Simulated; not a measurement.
# CuPd: stress in a strained cell

Aim: deform CuPd (zz strain of +1 %) and compute stress, forces and field gradients with LAPW, PAW and all-electron datasets made for the crystal.

Computed with an electronic-structure code (DFT PBEsol, scalar-relativistic, unless a step's input says otherwise).

## Step 1: The system as given

The structure is cubic, space group Pm-3m (No. 221). The conventional cell has a = 2.988 Å, b = 2.988 Å, c = 2.988 Å, α = 90.00°, β = 90.00°, γ = 90.00°. Cu (site symmetry m-3m) has 8 Pd at 2.59 Å as nearest neighbours. Pd (site symmetry m-3m) has 8 Cu at 2.59 Å as nearest neighbours.

Structure file:

```cif
data_structure
_symmetry_space_group_name_H-M 'Pm-3m'
_symmetry_Int_Tables_number 221
_cell_length_a 2.9880
_cell_length_b 2.9880
_cell_length_c 2.9880
_cell_angle_alpha 90.000
_cell_angle_beta 90.000
_cell_angle_gamma 90.000
_cell_volume 26.68
loop_
_atom_site_label
_atom_site_type_symbol
_atom_site_symmetry_multiplicity
_atom_site_Wyckoff_symbol
_atom_site_fract_x
_atom_site_fract_y
_atom_site_fract_z
_atom_site_occupancy
Cu1 Cu 1 a 0.00000 0.00000 0.00000 1
Pd1 Pd 1 b 0.50000 0.50000 0.50000 1
```

The file gives the conventional cell by its symmetry; the runs use the cell typed in the input.

Atoms are numbered in the order of the input: Cu1, Pd2.

## Step 2: The deformed structure

Space group Pm-3m before, P4/mmm after.

## Step 3: All-electron LAPW

input.yaml reads:

```yaml
crystal:
  lattice:
    - [2.988, 0.0, 0.0]
    - [0.0, 2.988, 0.0]
    - [0.0, 0.0, 3.01788]
  atoms:
    - { symbol: Cu, position: [0.0, 0.0, 0.0] }
    - { symbol: Pd, position: [0.5, 0.5, 0.5] }
kpoints:
  mp_grid: { grid: [14, 14, 14] }
  band_path:
    path:
      - [0.0, 0.0, 0.0]
      - [0.0, 0.5, 0.0]
      - [0.5, 0.5, 0.0]
      - [0.0, 0.0, 0.0]
      - [0.0, 0.0, 0.5]
      - [0.0, 0.5, 0.5]
      - [0.5, 0.5, 0.5]
      - [0.0, 0.0, 0.5]
      - [0.0, 0.5, 0.0]
    npoints: 5
scf:
  occupations: { method: fermi_dirac, width: 0.05 }
hamiltonian:
  xc: pbesol
  pseudopotentials: { kind: all_electron, lapw: { basis_error: 0.00025 } }
output:
  forces: true
  stress: true
  eigenvalues: true
```

Run with:

```console
> dft run input.yaml --threads 1 --pin off --max-ram 3072MiB --backend cpu --events-out ev --progress --plain --runs-dir out
```

Log (excerpt; [...] marks lines left out):

```text
LAPW: plane waves up to 9.422 Å⁻¹, error target 2.5e-4 eV per atom; small_component_spin mean_spin; Cu in spheres of 1.282 Å, 19 of its electrons in bands, Dirac shells []; Pd in spheres of 1.314 Å, 28 of its electrons in bands, Dirac shells []
[...]
Pseudopotentials: kind: all_electron
Pseudopotential: Cu, LAPW, valence charge 19, Koelling and Harmon's equation, gaussian nucleus
Pseudopotential: Pd, LAPW, valence charge 28, Koelling and Harmon's equation, gaussian nucleus
Functional definition: PBEsol
[...]
Crystal: 2 atoms, lattice volume = 26.944 Å³
Basis set: ecut = 338.2615930586363 eV, 389 PW (Γ), exchange–correlation at level 2
Bands: 29, of which v1, the nominal top of the filled ones, is band 24 counted from 1 (23 counted from 0)
Symmetry: 16 space group operations
Space group: P4/mmm (ITA 123), of the structure as read, at distance tolerance 3.0e-5 Å
k-points: 288 of 2744
[...]
SCF iter   1: F=—  HF=-182240.683999 eV  |F-HF|=—  |Δ(HF+E_count)|=         —  Δρ=7.41e-2  dr2=1.50e0  ethr=3.20e-3  ⟨swp⟩=2.0  Hψ=54850  notcnv=0
[...]
the basis was enlarged: its passes take 211.6 KiB over the memory plan, 1 of 1 planned eigensolver slots
[...]
SCF iter  11: F=-182238.596380 eV  HF=-182238.596380 eV  |F-HF|=7.74e-9  |Δ(HF+E_count)|=   9.10e-8  Δρ=6.80e-6  dr2=1.18e-8  ethr=7.37e-10  ⟨swp⟩=2.0  Hψ=23733  notcnv=0
[...]
NSCF: frozen V_eff on 41 k-points
SCF converged after 11 iterations
Free energy (F): -182238.596380 eV
[...]
E sigma→0 (E₀):  -182238.589815 eV
Entropy (-TS):   -0.013130 eV (-6.565 meV/atom)
Fermi energy:    18.407238 eV
[...]
--- Forces (eV/Å), atoms counted from 1 ---
  atom   1  Cu    -0.00000000     0.00000000     0.00000000
  atom   2  Pd    -0.00000000     0.00000000     0.00000000
[...]
--- Stress (GPa, compression-positive) ---
       -6.054550       0.000000       0.000000
        0.000000      -6.054550       0.000000
        0.000000       0.000000      -6.338400
  P = ⅓ Tr σ = -6.1492 GPa (-61.492 kbar)
--- Band table (eV; the first three rows and the last of 288) ---
[...]
```

It took 80 s on 1 thread of Intel Xeon 6975P-C (Granite Rapids), shared host; peak memory 1.2 GiB.

This run gives: pressure -6.15 GPa; no gap.

## Step 4: Frozen-core PAW

input.yaml reads:

```yaml
crystal:
  lattice:
    - [2.988, 0.0, 0.0]
    - [0.0, 2.988, 0.0]
    - [0.0, 0.0, 3.01788]
  atoms:
    - { symbol: Cu, position: [0.0, 0.0, 0.0] }
    - { symbol: Pd, position: [0.5, 0.5, 0.5] }
kpoints:
  mp_grid: { grid: [14, 14, 14] }
scf:
  occupations: { method: fermi_dirac, width: 0.05 }
hamiltonian:
  xc: pbesol
  pseudopotentials: { kind: paw }
output:
  forces: true
  stress: true
  eigenvalues: true
  efg: { contact_densities: true }
```

Run with:

```console
> dft run input.yaml --threads 1 --pin off --max-ram 3072MiB --backend cpu --events-out ev --progress --plain --runs-dir out
```

Log (excerpt; [...] marks lines left out):

```text
Pd: output.efg is read without spin–orbit coupling, which moves field gradients at and beside such atoms by some per cent and up to a factor of two; PAW files take it under magnetization.noncollinear and magnetization.spin_orbit
[...]
Pseudopotentials: kind: paw
Pseudopotential: Cu, paw, valence charge 19, recommended cutoff 420 eV (normal)
Pseudopotential: Pd, paw, valence charge 18, recommended cutoff 420 eV (normal)
[... 1 set-up line as earlier in the session ...]
[...]
Crystal: 2 atoms, lattice volume = 26.944 Å³
Basis set: ecut = 420 eV, 503 PW (Γ), exchange–correlation on 40×40×48 points (8 copies of the dense FFT grid, shifted against one another)
Bands: 23, of which v1, the nominal top of the filled ones, is band 19 counted from 1 (18 counted from 0)
[... 2 set-up lines as earlier in the session ...]
k-points: 288 of 2744
[...]
Free energy (F): -13495.624508 eV
[...]
E sigma→0 (E₀):  -13495.617955 eV
Entropy (-TS):   -0.013107 eV (-6.553 meV/atom)
Fermi energy:    17.552887 eV
[...]
--- Forces (eV/Å), atoms counted from 1 ---
  atom   1  Cu    -0.00000000     0.00000000     0.00000000
  atom   2  Pd     0.00000000     0.00000000     0.00000000
[...]
--- Stress (GPa, compression-positive) ---
       -6.023592       0.000000       0.000000
        0.000000      -6.023592       0.000000
        0.000000       0.000000      -6.306388
  P = ⅓ Tr σ = -6.1179 GPa (-61.179 kbar)
--- PAW observables at the nuclei: V_zz in 10²¹ V/m², potentials from the cell's mean, atoms counted from 1 ---
  atom   1  Cu V_zz =    -0.022088   η = 0.0000   by run symmetry: allowed
            electrostatic potential = -3764.251602 V   contact ρ = 147254.495650 e/Å³
  atom   2  Pd V_zz =    +0.214377   η = 0.0000   by run symmetry: allowed
            electrostatic potential = -7252.881518 V   contact ρ = 864341.151056 e/Å³
--- Band table (eV; the first three rows and the last of 288) ---
[... band rows left out ...]
[...]
```

It took 6.1 s on 1 thread of Intel Xeon 6975P-C (Granite Rapids), shared host; peak memory 0.52 GiB.

Read from it: pressure -6.12 GPa; no gap; Vzz Cu1 -0.02 (η = 0.00), Pd2 0.21 (η = 0.00) (10²¹ V/m²).

## Step 5: Datasets made for this crystal

input.yaml: that of step 4 with these lines changed.

```diff
@@ -14,3 +14,3 @@
   xc: pbesol
-  pseudopotentials: { kind: paw }
+  pseudopotentials: { kind: all_electron, datasets: crystal }
 output:
```

Run with:

```console
> dft run input.yaml --threads 1 --pin off --max-ram 3072MiB --backend cpu --events-out ev --progress --plain --runs-dir out
```

Log (excerpt; [...] marks lines left out):

```text
[...]
Pd: output.efg is read without spin–orbit coupling, which moves field gradients at and beside such atoms by some per cent and up to a factor of two; PAW files take it under magnetization.noncollinear and magnetization.spin_orbit
[...]
[... 1 set-up line as earlier in the session ...]
Pseudopotential: Cu, paw, valence charge 19, recommended cutoff 300 eV (normal), Koelling and Harmon's equation, gaussian nucleus
Pseudopotential: Pd, paw, valence charge 18, recommended cutoff 300 eV (normal), Koelling and Harmon's equation, gaussian nucleus
[... 1 set-up line as earlier in the session ...]
[...]
Crystal: 2 atoms, lattice volume = 26.944 Å³
Basis set: ecut = 300 eV, 313 PW (Γ), exchange–correlation on 36×36×36 points (8 copies of the dense FFT grid, shifted against one another)
Bands: 15, of which v1, the nominal top of the filled ones, is band 11 counted from 1 (10 counted from 0)
[...]
  atom   1  Cu    -0.00000000    -0.00000000     0.00000000
  atom   2  Pd     0.00000000     0.00000000     0.00000000
[...]
--- Stress (GPa, compression-positive) ---
       -6.053409       0.000000       0.000000
        0.000000      -6.053409       0.000000
        0.000000       0.000000      -6.337229
  P = ⅓ Tr σ = -6.1480 GPa (-61.480 kbar)
  It holds what live shells' own plane waves past their cutoff add
--- PAW observables at the nuclei: V_zz in 10²¹ V/m², potentials from the cell's mean, atoms counted from 1 ---
  atom   1  Cu V_zz =    -0.022465   η = 0.0000   by run symmetry: allowed
            electrostatic potential = -3762.763587 V   contact ρ = 147324.878991 e/Å³
  atom   2  Pd V_zz =    +0.218396   η = 0.0000   by run symmetry: allowed
            electrostatic potential = -7251.059114 V   contact ρ = 864342.907967 e/Å³
--- Band table (eV; the first three rows and the last of 288) ---
  k-point 0: bands = ["10.6468", "13.9532", "13.9600", "16.0057", "16.0057", "16.0558", "17.3126", "17.3649", "18.2874", "18.2956", "18.2956", "27.0272", "27.3575"]
[...]
```

Run time: 24 s. Hardware: 1 thread of Intel Xeon 6975P-C (Granite Rapids), shared host; peak memory 0.92 GiB.

This run gives: pressure -6.15 GPa; no gap; Vzz Cu1 -0.02 (η = 0.00), Pd2 0.22 (η = 0.00) (10²¹ V/m²).

## Step 6: Side by side

Stress (GPa, compression positive):

```
          method     xx     yy     zz    yz    xz    xy
            LAPW  -6.05  -6.05  -6.34  0.00  0.00  0.00
             PAW  -6.02  -6.02  -6.31  0.00  0.00  0.00
crystal datasets  -6.05  -6.05  -6.34  0.00  0.00  0.00
```

| method | pressure (GPa) | Vzz Cu1 (10²¹ V/m²) | Vzz Pd2 (10²¹ V/m²) | SCF cycles, all passes |
| --- | --- | --- | --- | --- |
| LAPW | -6.15 | – | – | 11 |
| PAW | -6.12 | -0.02 | 0.21 | 6 |
| crystal datasets | -6.15 | -0.02 | 0.22 | 10 |

## Step 7: Results

| quantity | value |
| --- | --- |
| pressure | LAPW -6.15, PAW -6.12, crystal datasets -6.15 GPa |
| largest shear or deviatoric stress (LAPW) | 0.19 GPa |

The largest part of the stress beyond the pressure is 0.19 GPa in size, in the zz component; the atoms are carried along and not relaxed. No run of the undeformed cell stands beside it, so the pressure holds what the given cell had before the change. PAW: stress within 0.03 GPa of LAPW. Crystal datasets: stress within 0.01 GPa of LAPW.
